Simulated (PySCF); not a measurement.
# Pu⁵²⁺, Am⁵³⁺: ionisation energies with spin-orbit coupling

Aim: the ionisation energy of these ions from differences of total energies, at each level of theory, and how far each lands from the tabulated value where there is one.

The numbers are computed with PySCF 2.14.0 (two-component X2C-1e, generalised determinants), except any that are marked as measured or tabulated.

## (1) The atom as given

```
Elements                                  : plutonium (Z = 94), americium (Z = 95)
Basis                                     : one for each species, given in its step
Hamiltonian                               : two-component X2C-1e, Gaussian nucleus, no Breit or QED terms; spin-orbit coupling, run by run: off; screened by Boettger's factors
Core shells frozen in the correlated runs : [Ar] 3d10 (for Pu⁵²⁺)
State 1                                   : Pu⁵²⁺: [Kr] 4d6; 4d3/2 filled at m_j = -3/2, -1/2, +1/2, +3/2; 4d5/2 filled at m_j = +3/2, +5/2
State 2                                   : Am⁵³⁺: [Kr] 4d6; 4d3/2 filled at m_j = -3/2, -1/2, +1/2, +3/2; 4d5/2 filled at m_j = +3/2, +5/2
Needed too, but not shown                 : Pu⁵³⁺ [Kr] 4d5 (6S), Am⁵⁴⁺ [Kr] 4d5 (6S)
Methods                                   : GHF, GMP2
```

The outer shells:

Pu52+ [Kr] 4d6
```
[Kr] core
4d [↑↓][↑ ][↑ ][↑ ][↑ ]
```

Am53+ [Kr] 4d6
```
[Kr] core
4d [↑↓][↑ ][↑ ][↑ ][↑ ]
```

A driver program built on PySCF's X2C-1e integrals ran all steps in one process from the settings above; there is no separate input file.

The driver's launch:

```bash
> OMP_NUM_THREADS=1 python sorun2.py TASK.json OUT
```

The integrals over 124 functions and the set-up took 0.72 s of CPU time.

## (2) Pu⁵²⁺: the ladder of methods

Basis: an even-tempered Gaussian basis (16 s from 8 bohr⁻², ratio 2.8; 14 p from 10 bohr⁻², ratio 2.8; 9 d from 10 bohr⁻², ratio 2.8; 3 f from 42 bohr⁻², ratio 3).

#### GHF (spin-free)

Standard output:

```text
cycle= 1 E= -27568.8809244013  delta_E= -2.76e+04  |FDS-SDF|= 0.143
cycle= 2 E= -27568.8869603156  delta_E= -0.00604  |FDS-SDF|= 0.00911
cycle= 3 E= -27568.8869917893  delta_E= -3.15e-05  |FDS-SDF|= 0.000982
cycle= 4 E= -27568.8869922623  delta_E= -4.73e-07  |FDS-SDF|= 4.25e-05
cycle= 5 E= -27568.8869922642  delta_E= -1.96e-09  |FDS-SDF|= 2.23e-06
```

It took 7.6 s on 1 thread of Neoverse-V1, shared host, the integrals not counted.

Occupied spinors (without spin-orbit coupling the j labels only name the start):

```
spinor shell  electrons  mean energy (eV)  weight of the nominal j  rms radius (bohr)
       1s1/2          2         -125262.3                    1.000             0.0148
       2s1/2          2          -25971.8                    1.000             0.0599
       2p3/2          4          -21951.3                    0.833             0.0570
       2p1/2          2          -21952.7                    0.667             0.0570
       3s1/2          2           -8620.8                    1.000              0.151
       3p3/2          4           -7486.5                    0.833              0.157
       3p1/2          2           -7484.9                    0.667              0.157
       3d5/2          6           -6523.0                    0.800              0.143
       3d3/2          4           -6524.7                    0.700              0.143
       4s1/2          2           -3883.5                    1.000              0.315
       4p3/2          4           -3467.2                    0.833              0.335
       4p1/2          2           -3472.0                    0.667              0.335
       4d3/2          4           -3104.6                    0.650              0.330
       4d5/2          2           -3108.3                    0.900              0.329
```

M_J = 4, ⟨J²⟩ = 20.000, ⟨L²⟩ = 6.000, ⟨S²⟩ = 6.000.

#### GMP2 (spin-free)

The driver printed no log here.

It took 3 s on 1 thread of Neoverse-V1, shared host, the integrals not counted.

With 14 electrons correlated and 90 very high virtual spinors dropped, the MP2 correlation energy is -0.28849 hartree. Largest pairs: 4d3/2-4p3/2 -0.0627, 4d5/2-4p3/2 -0.0361, 4d3/2-4d5/2 -0.0309, 4d3/2-4d3/2 -0.0272, 4p3/2-4p3/2 -0.0258.

#### GHF (screened spin-orbit)

Standard output:

```text
cycle= 1 E= -27670.8759947730  delta_E= -2.77e+04  |FDS-SDF|= 0.891
cycle= 2 E= -27670.9366257734  delta_E= -0.0606  |FDS-SDF|= 0.0204
cycle= 3 E= -27670.9395779933  delta_E= -0.00295  |FDS-SDF|= 0.00763
cycle= 4 E= -27670.9408028897  delta_E= -0.00122  |FDS-SDF|= 0.00363
cycle= 5 E= -27670.9411620571  delta_E= -0.000359  |FDS-SDF|= 0.000276
cycle= 6 E= -27670.9411633416  delta_E= -1.28e-06  |FDS-SDF|= 0.000115
cycle= 7 E= -27670.9411636150  delta_E= -2.73e-07  |FDS-SDF|= 1.01e-05
cycle= 8 E= -27670.9411636165  delta_E= -1.48e-09  |FDS-SDF|= 3.3e-07
```

Time after the integrals: 20 s (1 thread of Neoverse-V1, shared host).

The outer occupied spinors:

| spinor shell | electrons | mean energy (eV) | weight of the nominal j | rms radius (bohr) |
| --- | --- | --- | --- | --- |
| 3p3/2 | 4 | -7210.4 | 1.000 | 0.162 |
| 3d3/2 | 4 | -6645.7 | 1.000 | 0.140 |
| 3d5/2 | 6 | -6432.7 | 1.000 | 0.145 |
| 4s1/2 | 2 | -3878.9 | 1.000 | 0.316 |
| 4p1/2 | 2 | -3723.7 | 1.000 | 0.310 |
| 4p3/2 | 4 | -3372.8 | 1.000 | 0.345 |
| 4d3/2 | 4 | -3139.7 | 0.997 | 0.325 |
| 4d5/2 | 2 | -3073.1 | 0.997 | 0.333 |

M_J = 4, ⟨J²⟩ = 20.003, ⟨L²⟩ = 13.760, ⟨S²⟩ = 2.891.

#### GMP2 (screened spin-orbit)

No log was kept for this step.

Time after the integrals: 1.4 s (1 thread of Neoverse-V1, shared host).

With 14 electrons correlated and 90 very high virtual spinors dropped, the MP2 correlation energy is -0.31154 hartree. Largest pairs: 4d3/2-4p3/2 -0.0650, 4p3/2-4p3/2 -0.0439, 4d5/2-4p3/2 -0.0401, 4d3/2-4d3/2 -0.0361, 4d3/2-4d5/2 -0.0322.

## (3) Am⁵³⁺

Basis: an even-tempered Gaussian basis (16 s from 8.3 bohr⁻², ratio 2.8; 14 p from 11 bohr⁻², ratio 2.8; 9 d from 11 bohr⁻², ratio 2.8; 3 f from 43 bohr⁻², ratio 3).

#### GHF (spin-free)

Standard output:

```text
cycle= 1 E= -28285.2132021014  delta_E= -2.83e+04  |FDS-SDF|= 0.146
cycle= 2 E= -28285.2188148371  delta_E= -0.00561  |FDS-SDF|= 0.00932
cycle= 3 E= -28285.2188442168  delta_E= -2.94e-05  |FDS-SDF|= 0.000981
cycle= 4 E= -28285.2188446694  delta_E= -4.53e-07  |FDS-SDF|= 4.24e-05
cycle= 5 E= -28285.2188446711  delta_E= -1.7e-09  |FDS-SDF|= 2.16e-06
```

It took 7.7 s on 1 thread of Neoverse-V1, shared host, the integrals not counted.

Occupied spinors (without spin-orbit coupling the j labels only name the start):

| spinor shell | electrons | mean energy (eV) | weight of the nominal j | rms radius (bohr) |
| --- | --- | --- | --- | --- |
| 1s1/2 | 2 | -128575.2 | 1.000 | 0.0145 |
| 2s1/2 | 2 | -26770.0 | 1.000 | 0.0589 |
| 2p3/2 | 4 | -22551.6 | 0.833 | 0.0563 |
| 2p1/2 | 2 | -22553.0 | 0.667 | 0.0563 |
| 3s1/2 | 2 | -8910.4 | 1.000 | 0.149 |
| 3p3/2 | 4 | -7722.4 | 0.833 | 0.155 |
| 3p1/2 | 2 | -7720.8 | 0.667 | 0.155 |
| 3d5/2 | 6 | -6731.2 | 0.800 | 0.141 |
| 3d3/2 | 4 | -6732.9 | 0.700 | 0.141 |
| 4s1/2 | 2 | -4021.7 | 1.000 | 0.310 |
| 4p3/2 | 4 | -3586.8 | 0.833 | 0.331 |
| 4p1/2 | 2 | -3591.6 | 0.667 | 0.330 |
| 4d3/2 | 4 | -3212.4 | 0.650 | 0.326 |
| 4d5/2 | 2 | -3216.1 | 0.900 | 0.325 |

M_J = 4, ⟨J²⟩ = 20.000, ⟨L²⟩ = 6.000, ⟨S²⟩ = 6.000.

#### GMP2 (spin-free)

No log was kept for this step.

Time after the integrals: 3.3 s (1 thread of Neoverse-V1, shared host).

With 14 electrons correlated and 90 very high virtual spinors dropped, the MP2 correlation energy is -0.28738 hartree. Largest pairs: 4d3/2-4p3/2 -0.0623, 4d5/2-4p3/2 -0.0359, 4d3/2-4d5/2 -0.0314, 4d3/2-4d3/2 -0.0276, 4p3/2-4p3/2 -0.0253.

#### GHF (screened spin-orbit)

Standard output:

```text
cycle= 1 E= -28395.2016661084  delta_E= -2.84e+04  |FDS-SDF|= 0.933
cycle= 2 E= -28395.2638953912  delta_E= -0.0622  |FDS-SDF|= 0.0207
cycle= 3 E= -28395.2666533022  delta_E= -0.00276  |FDS-SDF|= 0.00727
cycle= 4 E= -28395.2677118146  delta_E= -0.00106  |FDS-SDF|= 0.00354
cycle= 5 E= -28395.2680433933  delta_E= -0.000332  |FDS-SDF|= 0.00026
cycle= 6 E= -28395.2680445386  delta_E= -1.15e-06  |FDS-SDF|= 0.000103
cycle= 7 E= -28395.2680447563  delta_E= -2.18e-07  |FDS-SDF|= 9.19e-06
cycle= 8 E= -28395.2680447575  delta_E= -1.23e-09  |FDS-SDF|= 2.63e-07
```

It took 20 s on 1 thread of Neoverse-V1, shared host, the integrals not counted.

The outer occupied spinors:

```csv
spinor shell,electrons,mean energy (eV),weight of the nominal j,rms radius (bohr)
3p3/2,4,-7431.7,1.000,0.160
3d3/2,4,-6859.5,1.000,0.138
3d5/2,6,-6635.7,1.000,0.143
4s1/2,2,-4016.6,1.000,0.310
4p1/2,2,-3856.4,1.000,0.307
4p3/2,4,-3488.2,1.000,0.339
4d3/2,4,-3249.3,0.998,0.321
4d5/2,2,-3179.1,0.998,0.329
```

M_J = 4, ⟨J²⟩ = 20.002, ⟨L²⟩ = 13.819, ⟨S²⟩ = 2.889.

#### GMP2 (screened spin-orbit)

The driver printed no log here.

Time after the integrals: 1.4 s (1 thread of Neoverse-V1, shared host).

With 14 electrons correlated and 90 very high virtual spinors dropped, the MP2 correlation energy is -0.31101 hartree. Largest pairs: 4d3/2-4p3/2 -0.0646, 4p3/2-4p3/2 -0.0433, 4d5/2-4p3/2 -0.0398, 4d3/2-4d3/2 -0.0366, 4d3/2-4d5/2 -0.0327.

## (4) Differences of total energies

Ionisation energy: Pu⁵²⁺ [Kr] 4d6 [4d3/2^4 4d5/2^2, M_J = 4] → Pu⁵³⁺ [Kr] 4d5 [4d3/2^4 4d5/2^1, M_J = 5/2].

```
                    method  value (eV)  less the reference (eV)
           GHF (spin-free)      3088.5                    +16.5
          GMP2 (spin-free)      3088.9                    +16.9
 GHF (screened spin-orbit)      3071.4                     -0.6
GMP2 (screened spin-orbit)      3071.0                     -1.0
```

Reference: 3072 ± 4 eV (theoretical estimate listed by NIST; NIST Atomic Spectra Database, ionization energies). For this ion Breit and QED terms and the two-electron picture change, all absent here, are large against electron correlation. The spin-free rows have the spin-orbit operator switched off.

Ionisation energy: Am⁵³⁺ [Kr] 4d6 [4d3/2^4 4d5/2^2, M_J = 4] → Am⁵⁴⁺ [Kr] 4d5 [4d3/2^4 4d5/2^1, M_J = 5/2].

```csv
method,value (eV),less the reference (eV)
GHF (spin-free),3196.3,+18.3
GMP2 (spin-free),3196.7,+18.7
GHF (screened spin-orbit),3177.5,-0.5
GMP2 (screened spin-orbit),3177.2,-0.8
```

Reference: 3178 ± 5 eV (theoretical estimate listed by NIST; NIST Atomic Spectra Database, ionization energies). For this ion Breit and QED terms and the two-electron picture change, all absent here, are large against electron correlation. The spin-free rows have the spin-orbit operator switched off.

The differences also use runs on Pu⁵³⁺ [Kr] 4d5 (6S), Am⁵⁴⁺ [Kr] 4d5 (6S), which are not shown here.

## (5) What came out

| quantity | value |
| --- | --- |
| ionisation energy, Pu⁵²⁺ | GHF (spin-free) 3088.5, GMP2 (screened spin-orbit) 3071.0 eV; reference 3072 ± 4 |
| ionisation energy, Am⁵³⁺ | GHF (spin-free) 3196.3, GMP2 (screened spin-orbit) 3177.2 eV; reference 3178 ± 5 |

In words: For the first difference the methods span 17.828 eV, from GMP2 (screened spin-orbit) (3071.0) to GMP2 (spin-free) (3088.9). The reference is uncertain or not like for like (spin-orbit coupling or other relativistic terms), so no ranking of close methods is drawn. Spin-orbit coupling moves the first difference by -17.828 eV at GMP2. All values hold for this basis alone; no basis-set limit was taken.
